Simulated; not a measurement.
# Li3Pb (111): surface energy and levels, part 2 of 3

The task, for Li3Pb: cut the (111) surface, relax it and get its surface energy and levels.

DFT PBE, scalar-relativistic, plane waves, PAW.

### 6 All atoms of the slab relaxed

input.yaml reads:

```yaml
crystal:
  lattice:
    - [4.7387872426, 0.0, 0.0]
    - [-2.3693936213, 4.1039101352, 0.0]
    - [0.0, 0.0, 25.6403098486]
  atoms:
    - { symbol: Li, position: [0.6666666667, 0.3333333333, 0.2925081656] }
    - { symbol: Li, position: [0.3333333333, 0.6666666667, 0.3302339537] }
    - { symbol: Li, position: [0.0, 0.0, 0.3679597418] }
    - { symbol: Pb, position: [0.6666666667, 0.3333333333, 0.4056855298] }
    - { symbol: Li, position: [0.3333333333, 0.6666666667, 0.4434113179] }
    - { symbol: Li, position: [0.0, 0.0, 0.481137106] }
    - { symbol: Li, position: [0.6666666667, 0.3333333333, 0.518862894] }
    - { symbol: Pb, position: [0.3333333333, 0.6666666667, 0.5565886821] }
    - { symbol: Li, position: [0.0, 0.0, 0.5943144702] }
    - { symbol: Li, position: [0.6666666667, 0.3333333333, 0.6320402582] }
    - { symbol: Li, position: [0.3333333333, 0.6666666667, 0.6697660463] }
    - { symbol: Pb, position: [0.0, 0.0, 0.7074918344] }
basis:
  ecutwfc: 420
kpoints:
  mp_grid: { grid: [9, 9, 1] }
hamiltonian:
  xc: pbe
scf:
  occupations: { method: gaussian, width: 0.1 }
output:
  forces: true
  eigenvalues: true
  write_density: true
  write_potential: true
  elf: true
  volumetric_format: npy
relax:
  adjacent_minimum: "off"
  f_tol: 0.02
  max_steps: 60
efield:
  axis: 3
  dipole_correction: true
  ramp_width: 0.04
```

Run with:

```sh
dft run input.yaml --threads 2 --pin off --max-ram 5632MiB --backend cpu --events-out ev --progress --plain --runs-dir out
```

Standard output:

```text
Warning: RAYON_NUM_THREADS=2 ignored (pool sized by the plan → 2); use --threads N
Engine: dft, x86_64-unknown-linux-gnu
Pseudopotentials: kind: paw
Pseudopotential: Li, paw, valence charge 3, recommended cutoff 420 eV (normal), Li.paw
Pseudopotential: Pb, paw, valence charge 14, recommended cutoff 420 eV (normal), Pb.paw
Functional definition: PBE
  parameter kappa = 0.804
  parameter beta = 0.06672455060314922
  exchange = pbe_x(kappa = kappa, mu = beta*pi^2/3)
  correlation = pbe_c(beta = beta)
Crystal: 12 atoms, lattice volume = 498.641 Å³
Basis set: ecut = 420 eV, 9667 PW (Γ), exchange–correlation on 64×64×360 points (8 copies of the dense FFT grid, shifted against one another)
Bands: 47, of which v1, the nominal top of the filled ones, is band 35 counted from 1 (34 counted from 0)
Symmetry: 6 space group operations
Space group: P3m1 (ITA 156), of the structure as read, at distance tolerance 7.9e-5 Å
k-points: 12 of 81 (time reversal used)
Non-local potential: Li, projectors of the file, l = 0: 3, l = 1: 2, l = 2: 1
Non-local potential: Pb, projectors of the file, l = 0: 2, l = 1: 2, l = 2: 2, l = 3: 2
PAW form: soft (Blöchl's): semilocal exchange-correlation on the pseudo side does not see the compensation charge
PAW one-centre angular grid: Li, 110 points (default); XC on 64 Gauss nodes
PAW one-centre angular grid: Pb, 590 points (default); XC on 64 Gauss nodes
Initial density: superposition of atomic densities (neutral atoms: chi_scale 0, normalization atom), corrected by the library's trained network
Initial wavefunctions: pseudopotential atomic-orbital guess
Functional: x = pbe(κ = 0.804, μ = 0.2195149727645171), c = pbe(β = 0.06672455060314922)
SCF iter   1: F=—  HF=-37562.866360 eV  |F-HF|=—  |Δ(HF+E_count)|=         —  Δρ=3.60e-3  dr2=5.13e0  ethr=1.77e-3  p=-0.188 e·Å  D=-6.81e-2 V/Å  ΔV_dip=1.75 eV  dr2_dipole=4.25e0  V_vac-E_F(+/−)=4.62/2.87 eV  ⟨swp⟩=14.2  Hψ=3675  notcnv=0  defer=8
efield: sawtooth ramp at fractional position 0.9800 (placed from the atoms, in the widest stretch of the axis that holds none; the zero of the levels goes with the place), width 0.0400; the density the first Hamiltonian is built on has a dipole p = -0.188 e·Å; the dipole correction subtracts the counter field D = -6.81e-2 V/Å, which shifts the + side's vacuum level by +1.75 eV against the − side's; the planar-averaged density in the ramp window peaks in size at 4.3e-5 e/Å³
preconditioner: auto → LDOS  [metal: Δε(μ)=0.041 eV  Ē_g=6.026 eV  σ=0.100 eV  W_gap=0.22  n_scr=82 (ndim 8)  ℏωp=7.6 eV  f_vac=0.452  D(μ)=5.66/eV (n_scr^D=10)  β→1.0]
SCF iter   2: F=—  HF=-37562.775236 eV  |F-HF|=—  |Δ(HF+E_count)|=   9.11e-2  Δρ=1.47e-3  dr2=1.58e-1  ethr=1.77e-3  p=-0.125 e·Å  D=-4.53e-2 V/Å  ΔV_dip=1.16 eV  dr2_dipole=4.53e-2  V_vac-E_F(+/−)=4.37/3.21 eV  ⟨swp⟩=1.0  Hψ=660  notcnv=0  defer=44
SCF iter   3: F=—  HF=-37562.765358 eV  |F-HF|=—  |Δ(HF+E_count)|=   9.88e-3  Δρ=4.75e-4  dr2=2.03e-2  ethr=2.29e-4  p=-0.125 e·Å  D=-4.55e-2 V/Å  ΔV_dip=1.17 eV  dr2_dipole=1.51e-2  V_vac-E_F(+/−)=4.40/3.23 eV  ⟨swp⟩=1.5  Hψ=497  notcnv=0  defer=65
SCF iter   4: F=—  HF=-37562.765317 eV  |F-HF|=—  |Δ(HF+E_count)|=   4.11e-5  Δρ=2.28e-4  dr2=2.32e-3  ethr=2.94e-5  p=-0.120 e·Å  D=-4.36e-2 V/Å  ΔV_dip=1.12 eV  dr2_dipole=1.93e-3  V_vac-E_F(+/−)=4.39/3.27 eV  ⟨swp⟩=1.0  Hψ=487  notcnv=0  defer=65
SCF iter   5: F=—  HF=-37562.765322 eV  |F-HF|=—  |Δ(HF+E_count)|=   5.66e-6  Δρ=8.48e-5  dr2=2.48e-4  ethr=3.37e-6  p=-0.118 e·Å  D=-4.27e-2 V/Å  ΔV_dip=1.10 eV  dr2_dipole=5.14e-5  V_vac-E_F(+/−)=4.38/3.29 eV  ⟨swp⟩=1.4  Hψ=539  notcnv=0  defer=58
SCF iter   6: F=—  HF=-37562.765335 eV  |F-HF|=—  |Δ(HF+E_count)|=   1.26e-5  Δρ=4.20e-5  dr2=4.89e-5  ethr=3.60e-7  p=-0.117 e·Å  D=-4.25e-2 V/Å  ΔV_dip=1.09 eV  dr2_dipole=1.11e-5  V_vac-E_F(+/−)=4.38/3.29 eV  ⟨swp⟩=2.0  Hψ=555  notcnv=0  defer=55
iter 7 did not close the SCF: its close was put off until two iterations running show no level that it waits for move by more than its bar (scf_convergence_deferred on its scf_iter line)
SCF iter   7: F=-37562.765341 eV  HF=-37562.765342 eV  |F-HF|=8.60e-7  |Δ(HF+E_count)|=   7.12e-6  Δρ=2.17e-5  dr2=4.88e-6  ethr=1.45e-8  p=-0.116 e·Å  D=-4.23e-2 V/Å  ΔV_dip=1.08 eV  dr2_dipole=2.81e-7  V_vac-E_F(+/−)=4.38/3.30 eV  ⟨swp⟩=24.2  Hψ=6173  notcnv=0
iter 8 did not close the SCF: its close was put off until two iterations running show no level that it waits for move by more than its bar (scf_convergence_deferred on its scf_iter line)
SCF iter   8: F=-37562.765342 eV  HF=-37562.765343 eV  |F-HF|=1.34e-6  |Δ(HF+E_count)|=   7.16e-7  Δρ=1.14e-5  dr2=1.81e-6  ethr=7.07e-9  p=-0.116 e·Å  D=-4.22e-2 V/Å  ΔV_dip=1.08 eV  dr2_dipole=5.02e-7  V_vac-E_F(+/−)=4.38/3.30 eV  ⟨swp⟩=11.2  Hψ=4165  notcnv=0
SCF iter   9: F=-37562.765343 eV  HF=-37562.765343 eV  |F-HF|=8.35e-8  |Δ(HF+E_count)|=   1.36e-7  Δρ=3.77e-6  dr2=2.64e-7  ethr=2.62e-9  p=-0.116 e·Å  D=-4.21e-2 V/Å  ΔV_dip=1.08 eV  dr2_dipole=1.65e-8  V_vac-E_F(+/−)=4.38/3.30 eV  ⟨swp⟩=11.2  Hψ=3944  notcnv=0
SCF 1 converged in 9 iterations: F = -37562.765343 eV  dr2 = 2.64e-7
relax step   1: F+E_penalty+E_count = -37562.76534289 eV  Δ(F+E_penalty+E_count) = +0.000e0 eV  max|allowed force component| = 4.374e-1 eV/Å  Δτ_max = 0.0000 Å  (9 SCF iters, dr2 threshold 1.00e-5 eV, accepted)
[... from here on, the SCF cycles and remarks between the steps are left out ...]
relax step   2: F+E_penalty+E_count = -37562.86282683 eV  Δ(F+E_penalty+E_count) = -9.748e-2 eV  max|allowed force component| = 1.861e-1 eV/Å  Δτ_max = 0.1996 Å  (7 SCF iters, dr2 threshold 1.20e-5 eV, accepted)
relax step   3: F+E_penalty+E_count = -37562.89742296 eV  Δ(F+E_penalty+E_count) = -3.460e-2 eV  max|allowed force component| = 9.286e-2 eV/Å  Δτ_max = 0.1937 Å  (8 SCF iters, dr2 threshold 2.17e-6 eV, accepted)
relax step   4: F+E_penalty+E_count = -37562.91590076 eV  Δ(F+E_penalty+E_count) = -1.848e-2 eV  max|allowed force component| = 8.646e-2 eV/Å  Δτ_max = 0.1163 Å  (7 SCF iters, dr2 threshold 1.56e-6 eV, accepted)
relax step   5: F+E_penalty+E_count = -37562.94053755 eV  Δ(F+E_penalty+E_count) = -2.464e-2 eV  max|allowed force component| = 6.845e-2 eV/Å  Δτ_max = 0.1927 Å  (8 SCF iters, dr2 threshold 1.86e-6 eV, accepted)
relax step   6: F+E_penalty+E_count = -37562.95068517 eV  Δ(F+E_penalty+E_count) = -1.015e-2 eV  max|allowed force component| = 8.220e-2 eV/Å  Δτ_max = 0.1087 Å  (7 SCF iters, dr2 threshold 2.94e-6 eV, accepted)
relax step   7: F+E_penalty+E_count = -37562.98654854 eV  Δ(F+E_penalty+E_count) = -3.586e-2 eV  max|allowed force component| = 1.112e-1 eV/Å  Δτ_max = 0.1934 Å  (7 SCF iters, dr2 threshold 4.23e-6 eV, accepted)
relax step   8: F+E_penalty+E_count = -37563.02221495 eV  Δ(F+E_penalty+E_count) = -3.567e-2 eV  max|allowed force component| = 1.542e-1 eV/Å  Δτ_max = 0.2000 Å  (6 SCF iters, dr2 threshold 1.24e-5 eV, accepted)
relax step   9: F+E_penalty+E_count = -37563.06661333 eV  Δ(F+E_penalty+E_count) = -4.440e-2 eV  max|allowed force component| = 1.632e-1 eV/Å  Δτ_max = 0.1928 Å  (6 SCF iters, dr2 threshold 2.38e-5 eV, accepted)
relax step  10: F+E_penalty+E_count = -37563.07752324 eV  Δ(F+E_penalty+E_count) = -1.091e-2 eV  max|allowed force component| = 6.947e-2 eV/Å  Δτ_max = 0.1942 Å  (6 SCF iters, dr2 threshold 2.66e-5 eV, accepted)
relax step  11: F+E_penalty+E_count = -37563.08286615 eV  Δ(F+E_penalty+E_count) = -5.343e-3 eV  max|allowed force component| = 1.395e-2 eV/Å  Δτ_max = 0.0718 Å  (6 SCF iters, dr2 threshold 8.74e-7 eV, accepted)
relax step  12: F+E_penalty+E_count = -37563.08286652 eV  Δ(F+E_penalty+E_count) = -3.681e-7 eV  max|allowed force component| = 1.395e-2 eV/Å  Δτ_max = 0.0000 Å  (4 SCF iters, accepted)
relax step  13: F+E_penalty+E_count = -37563.08298753 eV  Δ(F+E_penalty+E_count) = -1.210e-4 eV  max|allowed force component| = 1.216e-2 eV/Å  Δτ_max = 0.0216 Å  (7 SCF iters, accepted)
WARN: The output density's exchange-correlation potential varies sharply where the density is thin. Do not read a vacuum level from v_tot or v_xc, or from such a field of the output density. On a cell that repeats whose density bears no net charge and no dipole along the vacuum's axis use v_es (v_loc + v_h of the components); under efield.dipole_correction with no amplitude use v_es + v_field, which holds any external_charges[].barrier, or the levels of the report's work_function block, which leave it out; under a non-zero efield.amplitude the vacuum is tilted and has no level; on a cell that repeats and bears such a dipole with no correction it is tilted too, and efield.dipole_correction with no amplitude gives each side of its ramp a level where efield: is served; in a cell that repeats whose density bears a net charge (total_charge, or a fill off its count) it is curved and has none; of a slab under crystal.periodic whose density bears no net charge use v_es, which has a level on each side, short of where the two are joined; of another it falls or rises all the way out and has none; of a slab beside external_charges read slab_vacuum_level instead, which it has where they leave it neutral. The grid or the basis barely resolves most such structure, and the values can differ between equally converged runs; as a rule a tighter scf.convergence.dr2_threshold does not remove it. Where the density itself ripples (under the LDA too) a higher basis.ecutwfc lessens it. The files hold the spikes' plane waves up to the density's cutoff. Files: v_tot_of_output_density and the like, and their columns of v_z.tsv (output.write_potential); v_xc_of_output_density and the like, and their columns of v_comp_z.tsv (output.write_potential_components). Measured: with its Gaussian average of σ = 0.25 Å subtracted twice, the exchange-correlation potential is over 0.1 eV at 480 of the grid points where the equally averaged density (valence and model cores) is under 1e-3 e/Å³, and 0.594 eV at the most among them, at an averaged density of 7.7e-8 e/Å³. The input density's (outcome.potential() and, of a run that writes arrays, v_tot and v_xc) is over 0.1 eV, so measured, at 5 points of its own thin density, 0.169 eV at the most. See output.write_potential in the manual, Limitations
SCF converged after 7 iterations
Free energy (F): -37563.082988 eV
Harris-Foulkes:  -37563.082988 eV  (|F-HF|=4.00e-9)
Internal energy: -37563.051355 eV  (E = F + TS)
E sigma→0 (E₀):  -37563.067171 eV
Entropy (-TS):   -0.031633 eV (-2.636 meV/atom)
Fermi energy:    0.942620 eV
Dipole field:    D = -0.004590 V/Å  (p = -0.012647 e·Å, saw-weighted, corrected)
Work function:   Φ+ = 3.1709 eV   Φ− = 3.0532 eV
Levels:          The Fermi level and band energies are counted from a zero that moves with the ramp; work functions are not
--- Per-component energies (eV) ---
  E_band       = -1349.881000
  E_kinetic    = 1068.261457
  E_local      = -35062.782876  (includes V_loc(G=0)·N_el)
  E_nonlocal   = 749.173450
  E_hartree    = 16773.298202
  E_xc         = -753.973181
  E_vxc        = -516.459656  (∫ρ·V_xc dr)
  E_paw        = -31415.411208  (= ΣΔE_a)
  E_vpaw       = -1134.871272  (= ΣTr[D̂ρ^β])
  E_aug_tail   = 0.000248  (compensation charges beyond the density's cutoff)
  E_efield     = 0.000029  (sawtooth field / dipole correction)
  E_vefield    = 0.214497  (∫n·V_field dr)
  E_ewald      = 11078.382525
  E_smearing   = -0.031633  (= −TS)
  E_closure    = -0.000000  (closes the sum)
  Σ components = -37563.082988   (vs F -37563.082988, Δ=0.00e0)
--- Forces (eV/Å), atoms counted from 1 ---
  atom   1  Li     0.00000000    -0.00000000     0.00114657
  atom   2  Li     0.00000000    -0.00000000     0.00949982
  atom   3  Li     0.00000000     0.00000000     0.00378419
  atom   4  Pb    -0.00000000     0.00000000     0.00170100
  atom   5  Li     0.00000000    -0.00000000    -0.00680787
  atom   6  Li    -0.00000000     0.00000000    -0.01216308
  atom   7  Li     0.00000000     0.00000000    -0.00115612
  atom   8  Pb     0.00000000    -0.00000000    -0.00006124
  atom   9  Li     0.00000000    -0.00000000     0.00172350
  atom  10  Li     0.00000000    -0.00000000     0.00121523
  atom  11  Li     0.00000000     0.00000000     0.00468328
  atom  12  Pb     0.00000000     0.00000000    -0.00361229
  max |Σ_I F_I| component: 4.70e-5 eV/Å
--- Band table (eV; the first three rows and the last of 12) ---
  k-point 0: bands = ["-46.7138", "-46.1573", "-45.7919", "-45.7320", "-45.6055", "-45.5075", "-45.4862", "-45.4439", "-45.4217", "-15.8954", "-15.8936", "-15.8936", "-15.8776", "-15.8776", "-15.8061", "-15.8022", "-15.8022", "-15.7283", "-15.7283", "-15.3902", "-15.3636", "-15.3636", "-15.3468", "-15.3468", "-8.8008", "-7.7547", "-6.8439", "-2.0875", "-1.0115", "0.2994", "0.9430", "0.9430", "1.2234", "1.4534", "1.4534", "1.9817", "1.9817", "2.7065", "3.1945", "3.2788", "3.4051", "3.4051", "3.7500", "4.0897", "4.0897", "4.1663", "4.7637"]
[... 3 lines left out ...]
--- Relaxed structure (13 steps of the walk, 13 accepted, 0 SCFs on fresh bases) ---
  F+E_penalty+E_count = -37563.08298753 eV   max|allowed force component| = 1.216e-2 eV/Å
  atoms:
    - { symbol: Li, position: [0.6666666666666666, 0.3333333333333333, 0.2905408846745276] }
    - { symbol: Li, position: [0.3333333333333333, 0.6666666666666666, 0.36261503816712376] }
    - { symbol: Li, position: [-1.5061270834486726e-17, -1.8039874368703514e-33, 0.34624643536186916] }
    - { symbol: Pb, position: [0.6666666666666666, 0.3333333333333333, 0.40332954071133303] }
    - { symbol: Li, position: [0.3333333333333333, 0.6666666666666666, 0.46887373044647795] }
    - { symbol: Li, position: [-2.3753066159753283e-17, -5.451850040963524e-34, 0.4468931427886782] }
    - { symbol: Li, position: [0.6666666666666666, 0.3333333333333333, 0.5171701384469897] }
    - { symbol: Pb, position: [0.3333333333333333, 0.6666666666666666, 0.5853654645491494] }
    - { symbol: Li, position: [-2.2099096021975362e-17, -4.835375176189919e-33, 0.5624549777837227] }
    - { symbol: Li, position: [0.6666666666666666, 0.3333333333333333, 0.6351168487402216] }
    - { symbol: Li, position: [0.3333333333333333, 0.6666666666666666, 0.704426848128844] }
    - { symbol: Pb, position: [-2.117335512311366e-17, 1.2005839148087395e-32, 0.676966950201063] }
```

Run time: 77 s. Hardware: 2 threads of AMD EPYC 9R45 (Zen 5), shared host; peak memory 0.88 GiB.

The steps of the relaxation:

```
step  energy from step 1 (eV/cell)  largest force component (eV/Å)
   1                        0.0000                          0.4374
   2                       -0.0975                          0.1861
   3                       -0.1321                          0.0929
   4                       -0.1506                          0.0865
   5                       -0.1752                          0.0685
   6                       -0.1853                          0.0822
   7                       -0.2212                          0.1112
   8                       -0.2569                          0.1542
   9                       -0.3013                          0.1632
  10                       -0.3122                          0.0695
  11                       -0.3175                          0.0139
  12                       -0.3175                          0.0139
  13                       -0.3176                          0.0122
```

Step 1 is the start.

From the log: work function 3.17 eV (top face), 3.05 eV (bottom face); dipole along +c -0.013 e·Å per cell.

Plane-averaged electrostatic potential energy of an electron across the slab, counted from the Fermi level:

z (Å), V (eV) and a bar:
```
     1.71       3.05 ##############################
     2.28       3.05 ##############################
     2.56       3.05 ##############################
     3.13       3.05 ##############################
     3.42       3.05 ##############################
     3.99       3.04 ##############################
     4.56       3.02 ##############################
     4.84       2.99 #############################
     5.41       2.88 #############################
     5.70       2.76 #############################
     6.27       2.30 ###########################
     6.84       1.16 ########################
     7.12       0.03 #####################
     7.69      -0.56 ###################
     7.98       0.07 #####################
     8.55      -1.01 ##################
     8.83      -2.50 #############
     9.40      -3.83 ##########
     9.97      -5.51 #####
    10.26      -5.50 #####
    10.83      -4.96 ######
    11.11      -3.80 ##########
    11.68      -2.70 #############
    12.25      -1.17 #################
    12.54      -0.19 ####################
    13.11      -0.69 ###################
    13.39      -0.86 ##################
    13.96      -1.56 ################
    14.53      -6.96 
    14.81      -7.09 
    15.38      -5.43 #####
    15.67      -3.87 #########
    16.24      -2.20 ##############
    16.81      -5.15 ######
    17.09      -5.92 ###
    17.66      -6.75 #
    17.95      -5.89 ####
    18.52      -0.15 ####################
    18.80       1.46 #########################
    19.37       2.64 ############################
    19.94       3.01 ##############################
    20.23       3.08 ##############################
    20.80       3.14 ##############################
    21.08       3.16 ##############################
    21.65       3.17 ##############################
    22.22       3.17 ##############################
    22.51       3.17 ##############################
    23.08       3.17 ##############################
    23.36       3.17 ##############################
    23.93       3.17 ##############################
```

Density in a lattice plane of the grid's cell (edges 4.74 and 25.64 Å, at 0.000 of the third edge), which holds Li and Pb.

Ten even steps from ' ' (0.00 e/Å³) to '@' (8.93 e/Å³):
```
            
            
            
            
            
--          
::          
            
==          
            
@@          
            
@@          
            
            
            
            
            
            
            
```
Columns run along the first of these edges and rows up along the second, over one cell in 6 and 20 even steps from the bottom left corner. Atoms in the plane (fractional): Li at (1.00, 0.35), Li at (1.00, 0.45), Li at (1.00, 0.56), Pb at (1.00, 0.68).

ELF in the same plane.

Values, 12 rows by 6 columns:
```
0.00 0.00 0.00 0.00 0.00 0.00
0.01 0.00 0.00 0.00 0.00 0.00
0.39 0.36 0.27 0.15 0.27 0.36
0.00 0.38 0.44 0.29 0.44 0.38
0.42 0.07 0.45 0.43 0.45 0.07
0.50 0.56 0.43 0.31 0.43 0.56
0.01 0.20 0.50 0.47 0.50 0.20
0.97 0.02 0.52 0.53 0.52 0.02
0.56 0.57 0.53 0.45 0.53 0.57
0.04 0.03 0.03 0.03 0.03 0.03
0.00 0.00 0.00 0.00 0.00 0.00
0.00 0.00 0.00 0.00 0.00 0.00
```
Columns run along the first of these edges and rows up along the second, over one cell in 6 and 12 even steps from the bottom left corner. Atoms in the plane (fractional): Li at (1.00, 0.35), Li at (1.00, 0.45), Li at (1.00, 0.56), Pb at (1.00, 0.68).

Both are smooth fields of the valence electrons: close to the nuclei they are not physical.

Maxima of ELF outside the ion cores: 0.64 outside the outer layer, 2.0 Å from Li; 0.58 between the atoms, 1.6 Å from Li; 0.56 beside Li, off the lines to its neighbours, 1.4 Å from Li.

(Part 2 of 3 ends here.)
